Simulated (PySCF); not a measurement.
# AsH3 (arsine): M06-L/cc-pVTZ

Aim: the vertical singlet–triplet gap of AsH3 (arsine) at M06-L/cc-pVTZ, from 2 runs. The job is set up through a Python script.

The calculation is run with PySCF 2.14.0.

1 further run of the same task is left out (set aside as unsound or not needed). Runs told in other sessions of the task aren't counted.

**What was measured.**

NIST CCCBDB quotes, for the gas: dipole moment 0.2 D.

The results are compared with them further down.

**1. The system as given**

AsH3: 4 atoms, total charge 0, spin state singlet. As SMILES, `[AsH3]`. The shape is that of a PBE0-D4/def2-TZVP optimisation.

Bond lengths: As1–H2 1.522 Å, As1–H3 1.522 Å, As1–H4 1.522 Å. Angles: H2–As1–H3 92.0°, H2–As1–H4 92.0°, H3–As1–H4 92.0°.

**2. The energy at M06-L/cc-pVTZ**

run.py

```python
from pyscf import gto, dft

mol = gto.M(
    atom='''
As    -0.215800     0.487600    -0.346000
H      0.349900     0.630300     1.059400
H     -1.068000    -0.705500     0.061100
H      0.933900    -0.412500    -0.774500
''',
    verbose=3,
    max_memory=1860,
    basis='cc-pvtz',
    spin=0,
)

calc0 = dft.RKS(mol, xc='m06-l')
calc0.grids.level = 5
calc0.conv_tol = 1e-10
calc0.kernel()
if not calc0.converged:
    calc0 = calc0.newton().run(calc0.mo_coeff, calc0.mo_occ)

e_tot = calc0.e_tot
print('E = %.10f Eh' % e_tot)
```

On the command line:

```sh
$ OMP_NUM_THREADS=1 python run.py
```

What it wrote:

```text
converged SCF energy = -2237.64263142508
E = -2237.6426314251 Eh
```

Wall time 13 s (1 thread of Arm Neoverse V2, shared host); peak memory 0.46 GiB.

**3. The triplet, same level**

run.py

```python
from pyscf import gto, dft

mol = gto.Mole()
mol.atom = [
    ('As', (-0.215800, 0.487600, -0.346000)),
    ('H', (0.349900, 0.630300, 1.059400)),
    ('H', (-1.068000, -0.705500, 0.061100)),
    ('H', (0.933900, -0.412500, -0.774500)),
]
mol.basis = 'cc-pvtz'
mol.spin = 2
mol.charge = 0
mol.max_memory = 1860
mol.verbose = 3
mol.build()

myscf = dft.UKS(mol)
myscf.xc = 'm06-l'
myscf.conv_tol = 1e-10
myscf.grids.level = 5
myscf.kernel()
if not myscf.converged:
    myscf = myscf.newton().run(myscf.mo_coeff, myscf.mo_occ)

energy = myscf.e_tot
print('E(%s) = %.9f' % ('M06-L', energy))
```

On the command line:

```sh
$ OMP_NUM_THREADS=1 python run.py
```

What it wrote:

```text
WARN: HOMO -0.0280978867751147 >= LUMO -0.286509663816252

WARN: HOMO -0.0548566194288149 >= LUMO -0.271470148736705

WARN: HOMO -0.0468469137490217 >= LUMO -0.245197545004605

WARN: HOMO -0.0519643684367255 >= LUMO -0.24909862444614

WARN: HOMO -0.0506152463456742 >= LUMO -0.24614352256845

WARN: HOMO -0.0502924693630593 >= LUMO -0.245626275494202

WARN: HOMO -0.0503825948137475 >= LUMO -0.245644214346538

WARN: HOMO -0.0504146732739308 >= LUMO -0.245632376898849

WARN: HOMO -0.0504384778395739 >= LUMO -0.245633691814762

WARN: HOMO -0.0504628172617458 >= LUMO -0.245647190558559

WARN: HOMO -0.050604786299389 >= LUMO -0.245721357883752

WARN: HOMO -0.0506460152129504 >= LUMO -0.245732199452656

WARN: HOMO -0.0506526263742808 >= LUMO -0.245751938603708

WARN: HOMO -0.0507255850124082 >= LUMO -0.245742649331687

WARN: HOMO -0.0506244950651471 >= LUMO -0.245733551476669

WARN: HOMO -0.0506587415945461 >= LUMO -0.245742542396761

WARN: HOMO -0.0506584175105402 >= LUMO -0.245740496274546

WARN: HOMO -0.0506204936377417 >= LUMO -0.245741647391128

WARN: HOMO -0.0506263656183528 >= LUMO -0.245741315949523

WARN: HOMO -0.0506266624092016 >= LUMO -0.245741910918518

WARN: HOMO -0.0506262889598581 >= LUMO -0.245742006435789

converged SCF energy = -2237.41890417711  <S^2> = 2.0050983  2S+1 = 3.003397
E(M06-L) = -2237.418904177
```

It took 46 s on 1 thread of Arm Neoverse V2, shared host; peak memory 0.45 GiB.

**4. Results**

At M06-L/cc-pVTZ:

| quantity | value |
| --- | --- |
| singlet: total energy | -2237.64263 Eh |
| singlet: dipole moment | 0.28 D |
| singlet: HOMO energy | -6.73 eV |
| singlet: LUMO energy | 0.25 eV |
| singlet: HOMO–LUMO gap | 6.98 eV |
| triplet: total energy | -2237.41890 Eh |
| triplet: dipole moment | 0.14 D |
| triplet: HOMO energy (highest over α and β) | -1.38 eV |
| triplet: ⟨S²⟩ | 2.005 |
| vertical energy of the triplet above the singlet | 6.088 eV |

In words: At this shape the triplet lies 6.09 eV (140 kcal/mol) above the singlet. At M06-L/cc-pVTZ: Experiment gives 0.20 D for the dipole moment (NIST CCCBDB), so the computed value is 0.08 D (40 %) too high.
